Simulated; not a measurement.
# SnSe: rigid cleavage, part 2 of 2

Aim: for SnSe, open the crystal across a (0 1 0) plane.

DFT r2SCAN, scalar-relativistic, plane waves, PAW.

## 4. Point d = 1.00 Å

input.yaml

```yaml
crystal:
  lattice:
    - [0.0, 0.0, -3.0427233493]
    - [-5.8031071357, 0.0, 0.0]
    - [0.0, 13.20909395, 0.0]
  atoms:
    - { symbol: Sn, position: [0.0001442678, 0.5, 0.8028293677] }
    - { symbol: Sn, position: [0.0001442678, 0.5, 0.1214652127] }
    - { symbol: Sn, position: [0.9998557322, 0.0, 0.3406820775] }
    - { symbol: Sn, position: [0.9998557322, 1.0, 0.5836125029] }
    - { symbol: Se, position: [8.74564e-05, 0.5, 0.5983440483] }
    - { symbol: Se, position: [8.74564e-05, 0.5, 0.3259505321] }
    - { symbol: Se, position: [0.9999125436, 1.0, 0.1361967581] }
    - { symbol: Se, position: [0.9999125436, 1.0, 0.7880978223] }
basis:
  ecutwfc: 500
kpoints:
  mp_grid: { grid: [13, 7, 4] }
hamiltonian:
  xc: r2scan
scf:
  occupations: { method: gaussian, width: 0.15 }
output:
  forces: true
  stress: true
  eigenvalues: true
```

Run with:

```sh
dft run input.yaml --threads 2 --pin off --max-ram 5120MiB --backend cpu --events-out ev --progress --plain --runs-dir out
```

The program printed, cut to the lines that bear on the results:

```text
Warning: RAYON_NUM_THREADS=2 ignored (pool sized by the plan → 2); use --threads N
[...]
Pseudopotentials: kind: paw
Pseudopotential: Sn, paw, valence charge 14, recommended cutoff 500 eV (meta_gga), Sn.paw
Pseudopotential: Se, paw, valence charge 16, recommended cutoff 500 eV (meta_gga), Se.paw
Functional definition: r2SCAN
[...]
Crystal: 8 atoms, lattice volume = 233.236 Å³
Basis set: ecut = 500 eV, 5935 PW (Γ), exchange–correlation on 96×180×400 points (64 copies of the dense FFT grid, shifted against one another)
Bands: 72, of which v1, the nominal top of the filled ones, is band 60 counted from 1 (59 counted from 0)
Symmetry: 4 space group operations
Space group: Pmm2 (ITA 25), of the structure as read, at distance tolerance 6.2e-5 Å
k-points: 84 of 364 (time reversal used)
[...]
SCF converged after 8 iterations
Free energy (F): -46068.080637 eV
[...]
E sigma→0 (E₀):  -46068.057892 eV
Entropy (-TS):   -0.045489 eV (-5.686 meV/atom)
Fermi energy:    8.052557 eV
[...]
--- Forces (eV/Å), atoms counted from 1 ---
  atom   1  Sn     0.00000000     0.00564299     0.00017929
  atom   2  Sn     0.00000000    -0.00564299     0.00017929
  atom   3  Sn     0.00000000    -0.16277294    -0.00017663
  atom   4  Sn     0.00000000     0.16277294    -0.00017663
  atom   5  Se     0.00000000     0.13549981     0.00004796
  atom   6  Se     0.00000000    -0.13549981     0.00004796
  atom   7  Se     0.00000000     0.04129479    -0.00005064
  atom   8  Se     0.00000000    -0.04129479    -0.00005064
[...]
--- Stress (GPa, compression-positive) ---
        0.448113       0.000000       0.000000
        0.000000      -1.374044       0.000000
        0.000000       0.000000       1.000758
  P = ⅓ Tr σ = 0.0249 GPa (0.249 kbar)
--- Band table (eV; the first three rows and the last of 84) ---
[...]
```

Run time: 78 s. Hardware: 2 threads of Intel Xeon Platinum 8488C (Sapphire Rapids), shared host; peak memory 1.7 GiB.

## 5. d = 3.00 Å

input.yaml

```yaml
crystal:
  lattice:
    - [0.0, 0.0, -3.0427233493]
    - [-5.8031071357, 0.0, 0.0]
    - [0.0, 15.20909395, 0.0]
  atoms:
    - { symbol: Sn, position: [0.0001442678, 0.5, 0.697257087] }
    - { symbol: Sn, position: [0.0001442678, 0.5, 0.1054925041] }
    - { symbol: Sn, position: [0.9998557322, 0.0, 0.2958822915] }
    - { symbol: Sn, position: [0.9998557322, 1.0, 0.5068672997] }
    - { symbol: Se, position: [8.74564e-05, 0.5, 0.5196616428] }
    - { symbol: Se, position: [8.74564e-05, 0.5, 0.2830879483] }
    - { symbol: Se, position: [0.9999125436, 1.0, 0.1182868473] }
    - { symbol: Se, position: [0.9999125436, 1.0, 0.6844627439] }
basis:
  ecutwfc: 500
kpoints:
  mp_grid: { grid: [13, 7, 4] }
hamiltonian:
  xc: r2scan
scf:
  occupations: { method: gaussian, width: 0.15 }
output:
  forces: true
  stress: true
  eigenvalues: true
```

Run with:

```sh
dft run input.yaml --threads 2 --pin off --max-ram 5120MiB --backend cpu --events-out ev --progress --plain --runs-dir out
```

The program printed, cut to the lines that bear on the results:

```text
Warning: RAYON_NUM_THREADS=2 ignored (pool sized by the plan → 2); use --threads N
[...]
Pseudopotentials: kind: paw
Pseudopotential: Sn, paw, valence charge 14, recommended cutoff 500 eV (meta_gga), Sn.paw
Pseudopotential: Se, paw, valence charge 16, recommended cutoff 500 eV (meta_gga), Se.paw
Functional definition: r2SCAN
[...]
Crystal: 8 atoms, lattice volume = 268.551 Å³
Basis set: ecut = 500 eV, 6861 PW (Γ), exchange–correlation on 96×180×480 points (64 copies of the dense FFT grid, shifted against one another)
Bands: 72, of which v1, the nominal top of the filled ones, is band 60 counted from 1 (59 counted from 0)
Symmetry: 4 space group operations
Space group: Pmm2 (ITA 25), of the structure as read, at distance tolerance 6.5e-5 Å
k-points: 84 of 364 (time reversal used)
[...]
SCF converged after 8 iterations
Free energy (F): -46067.938575 eV
[...]
E sigma→0 (E₀):  -46067.912088 eV
Entropy (-TS):   -0.052974 eV (-6.622 meV/atom)
Fermi energy:    6.510147 eV
[...]
--- Forces (eV/Å), atoms counted from 1 ---
  atom   1  Sn     0.00000000    -0.23043176     0.00016229
  atom   2  Sn     0.00000000     0.23043176     0.00016229
  atom   3  Sn     0.00000000    -0.18813328    -0.00017274
  atom   4  Sn     0.00000000     0.18813328    -0.00017274
  atom   5  Se     0.00000000     0.19580561     0.00001588
  atom   6  Se     0.00000000    -0.19580561     0.00001588
  atom   7  Se     0.00000000     0.06949644    -0.00000541
  atom   8  Se     0.00000000    -0.06949644    -0.00000541
[...]
--- Stress (GPa, compression-positive) ---
        0.588118      -0.000000      -0.000000
       -0.000000      -0.903308       0.000000
       -0.000000       0.000000       1.265898
  P = ⅓ Tr σ = 0.3169 GPa (3.169 kbar)
--- Band table (eV; the first three rows and the last of 84) ---
[...]
```

Run time: 94 s. Hardware: 2 threads of Intel Xeon Platinum 8488C (Sapphire Rapids), shared host; peak memory 1.9 GiB.

## 6. Point d = 0.50 Å

input.yaml

```yaml
crystal:
  lattice:
    - [0.0, 0.0, -3.0427233493]
    - [-5.8031071357, 0.0, 0.0]
    - [0.0, 12.70909395, 0.0]
  atoms:
    - { symbol: Sn, position: [0.0001442678, 0.5, 0.8344142065] }
    - { symbol: Sn, position: [0.0001442678, 0.5, 0.1262438859] }
    - { symbol: Sn, position: [0.9998557322, 0.0, 0.3540851603] }
    - { symbol: Sn, position: [0.9998557322, 1.0, 0.6065729321] }
    - { symbol: Se, position: [8.74564e-05, 0.5, 0.6218840445] }
    - { symbol: Se, position: [8.74564e-05, 0.5, 0.3387740479] }
    - { symbol: Se, position: [0.9999125436, 1.0, 0.1415549983] }
    - { symbol: Se, position: [0.9999125436, 1.0, 0.819103094] }
basis:
  ecutwfc: 500
kpoints:
  mp_grid: { grid: [13, 7, 4] }
hamiltonian:
  xc: r2scan
scf:
  occupations: { method: gaussian, width: 0.15 }
output:
  forces: true
  stress: true
  eigenvalues: true
```

Run with:

```sh
dft run input.yaml --threads 2 --pin off --max-ram 5120MiB --backend cpu --events-out ev --progress --plain --runs-dir out
```

The program printed, cut to the lines that bear on the results:

```text
Warning: RAYON_NUM_THREADS=2 ignored (pool sized by the plan → 2); use --threads N
[...]
Pseudopotentials: kind: paw
Pseudopotential: Sn, paw, valence charge 14, recommended cutoff 500 eV (meta_gga), Sn.paw
Pseudopotential: Se, paw, valence charge 16, recommended cutoff 500 eV (meta_gga), Se.paw
Functional definition: r2SCAN
[...]
Crystal: 8 atoms, lattice volume = 224.408 Å³
Basis set: ecut = 500 eV, 5717 PW (Γ), exchange–correlation on 96×180×384 points (64 copies of the dense FFT grid, shifted against one another)
Bands: 72, of which v1, the nominal top of the filled ones, is band 60 counted from 1 (59 counted from 0)
Symmetry: 4 space group operations
Space group: Pmm2 (ITA 25), of the structure as read, at distance tolerance 6.1e-5 Å
k-points: 84 of 364 (time reversal used)
[...]
SCF converged after 8 iterations
Free energy (F): -46068.205727 eV
[...]
E sigma→0 (E₀):  -46068.187021 eV
Entropy (-TS):   -0.037413 eV (-4.677 meV/atom)
Fermi energy:    8.546810 eV
[...]
--- Forces (eV/Å), atoms counted from 1 ---
  atom   1  Sn     0.00000000     0.09465119     0.00018668
  atom   2  Sn     0.00000000    -0.09465119     0.00018668
  atom   3  Sn     0.00000000    -0.11819643    -0.00018008
  atom   4  Sn     0.00000000     0.11819643    -0.00018008
  atom   5  Se     0.00000000     0.10605189     0.00007397
  atom   6  Se     0.00000000    -0.10605189     0.00007397
  atom   7  Se     0.00000000     0.00601143    -0.00008061
  atom   8  Se     0.00000000    -0.00601143    -0.00008061
[...]
--- Stress (GPa, compression-positive) ---
        0.221535       0.000000       0.000000
        0.000000      -1.399950       0.000000
        0.000000       0.000000       0.733851
  P = ⅓ Tr σ = -0.1482 GPa (-1.482 kbar)
--- Band table (eV; the first three rows and the last of 84) ---
[...]
```

Wall time 73 s (2 threads of Intel Xeon Platinum 8488C (Sapphire Rapids), shared host); peak memory 1.7 GiB.

## 7. At d = 2.00 Å

input.yaml

```yaml
crystal:
  lattice:
    - [0.0, 0.0, -3.0427233493]
    - [-5.8031071357, 0.0, 0.0]
    - [0.0, 14.20909395, 0.0]
  atoms:
    - { symbol: Sn, position: [0.0001442678, 0.5, 0.7463282727] }
    - { symbol: Sn, position: [0.0001442678, 0.5, 0.112916799] }
    - { symbol: Sn, position: [0.9998557322, 0.0, 0.3167057368] }
    - { symbol: Sn, position: [0.9998557322, 1.0, 0.5425393349] }
    - { symbol: Se, position: [8.74564e-05, 0.5, 0.5562341115] }
    - { symbol: Se, position: [8.74564e-05, 0.5, 0.3030109602] }
    - { symbol: Se, position: [0.9999125436, 1.0, 0.1266115756] }
    - { symbol: Se, position: [0.9999125436, 1.0, 0.7326334961] }
basis:
  ecutwfc: 500
kpoints:
  mp_grid: { grid: [13, 7, 4] }
hamiltonian:
  xc: r2scan
scf:
  occupations: { method: gaussian, width: 0.15 }
output:
  forces: true
  stress: true
  eigenvalues: true
  write_density: true
  write_potential: true
  elf: true
  volumetric_format: npy
```

Run with:

```sh
dft run input.yaml --threads 2 --pin off --max-ram 5120MiB --backend cpu --events-out ev --progress --plain --runs-dir out
```

The program printed, cut to the lines that bear on the results:

```text
Warning: RAYON_NUM_THREADS=2 ignored (pool sized by the plan → 2); use --threads N
[...]
Pseudopotentials: kind: paw
Pseudopotential: Sn, paw, valence charge 14, recommended cutoff 500 eV (meta_gga), Sn.paw
Pseudopotential: Se, paw, valence charge 16, recommended cutoff 500 eV (meta_gga), Se.paw
Functional definition: r2SCAN
[...]
Crystal: 8 atoms, lattice volume = 250.894 Å³
Basis set: ecut = 500 eV, 6417 PW (Γ), exchange–correlation on 96×180×432 points (64 copies of the dense FFT grid, shifted against one another)
Bands: 72, of which v1, the nominal top of the filled ones, is band 60 counted from 1 (59 counted from 0)
Symmetry: 4 space group operations
Space group: Pmm2 (ITA 25), of the structure as read, at distance tolerance 6.3e-5 Å
k-points: 84 of 364 (time reversal used)
[...]
SCF converged after 8 iterations
Free energy (F): -46067.964590 eV
[...]
E sigma→0 (E₀):  -46067.938473 eV
Entropy (-TS):   -0.052232 eV (-6.529 meV/atom)
Fermi energy:    7.227455 eV
[...]
--- Forces (eV/Å), atoms counted from 1 ---
  atom   1  Sn     0.00000000    -0.17715070     0.00016251
  atom   2  Sn    -0.00000000     0.17715070     0.00016251
  atom   3  Sn     0.00000000    -0.17593025    -0.00017239
  atom   4  Sn    -0.00000000     0.17593025    -0.00017239
  atom   5  Se    -0.00000000     0.17724058     0.00002198
  atom   6  Se     0.00000000    -0.17724058     0.00002198
  atom   7  Se    -0.00000000     0.05123799    -0.00001199
  atom   8  Se     0.00000000    -0.05123799    -0.00001199
[...]
--- Stress (GPa, compression-positive) ---
        0.518650       0.000000      -0.000000
        0.000000      -1.008230      -0.000000
       -0.000000      -0.000000       1.207217
  P = ⅓ Tr σ = 0.2392 GPa (2.392 kbar)
--- Band table (eV; the first three rows and the last of 84) ---
[...]
```

It took 1.9 min on 2 threads of Intel Xeon Platinum 8488C (Sapphire Rapids), shared host; peak memory 1.8 GiB.

Density in a lattice plane of the grid's cell (edges 5.80 and 14.21 Å, at 0.000 of the third edge), which holds Sn and Se.

Ten even steps from ' ' (0.00 e/Å³) to '@' (41.13 e/Å³):
```
                    
                    
                    
                    
**        --        
::                  
                    
                    
--        @@        
                    
                    
                    
..                  
--        @@        
                    
                    
==        ..        
--        --        
                    
                    
```
Columns run along the first of these edges and rows up along the second, over one cell in 10 and 20 even steps from the bottom left corner. Atoms in the plane (fractional): Sn at (0.50, 0.75), Sn at (0.50, 0.11), Sn at (0.00, 0.32), Sn at (0.00, 0.54), Se at (0.50, 0.56), Se at (0.50, 0.30), Se at (0.00, 0.13), Se at (0.00, 0.73).

ELF in the same plane.

Ten even steps from '0' (0.00) to '9' (0.83):
```
0000000000
0000111000
6402777204
9953434359
3983101389
6972323279
8721676127
2326989623
0138818831
1436999634
5410232014
5521464125
0337999733
0238818832
3215999512
9831454138
3882313288
5983101389
9943444349
5301787103
```
Columns run along the first of these edges and rows up along the second, over one cell in 10 and 20 even steps from the bottom left corner. Atoms in the plane (fractional): Sn at (0.50, 0.75), Sn at (0.50, 0.11), Sn at (0.00, 0.32), Sn at (0.00, 0.54), Se at (0.50, 0.56), Se at (0.50, 0.30), Se at (0.00, 0.13), Se at (0.00, 0.73).

Both are smooth fields of the valence electrons: close to the nuclei they are not physical.

Maxima of ELF outside the ion cores: 0.83 beside Se, off the lines to its neighbours, 0.9 Å from Se; 0.81 in the shell around Se, 1.0 Å from Se; 0.68 beside Sn, off the lines to its neighbours, 1.6 Å from Sn.

## 8. All points together

All points in order; energies are free energies above the reference cell:

```tsv
d (Å)	energy (J/m²)	traction (GPa)
0.00	0.00	-0.2
0.50	0.08	2.5
1.00	0.20	1.9
2.00	0.30	0.5
3.00	0.33	0.1
```

## 9. Summary of results

What follows sums up all 2 parts.

| quantity | value |
| --- | --- |
| energy at d = 3.00 Å | 0.33 J/m² |
| largest traction sampled | 2.5 GPa at d = 0.50 Å |

What this shows: At the widest gap sampled, 3.00 Å, the traction is still 0.1 GPa, so 0.33 J/m² is not yet the full work of separation. The traction peaks at 2.5 GPa near 0.50 Å, an estimate of the ideal strength of rigid blocks on this coarse sampling. 
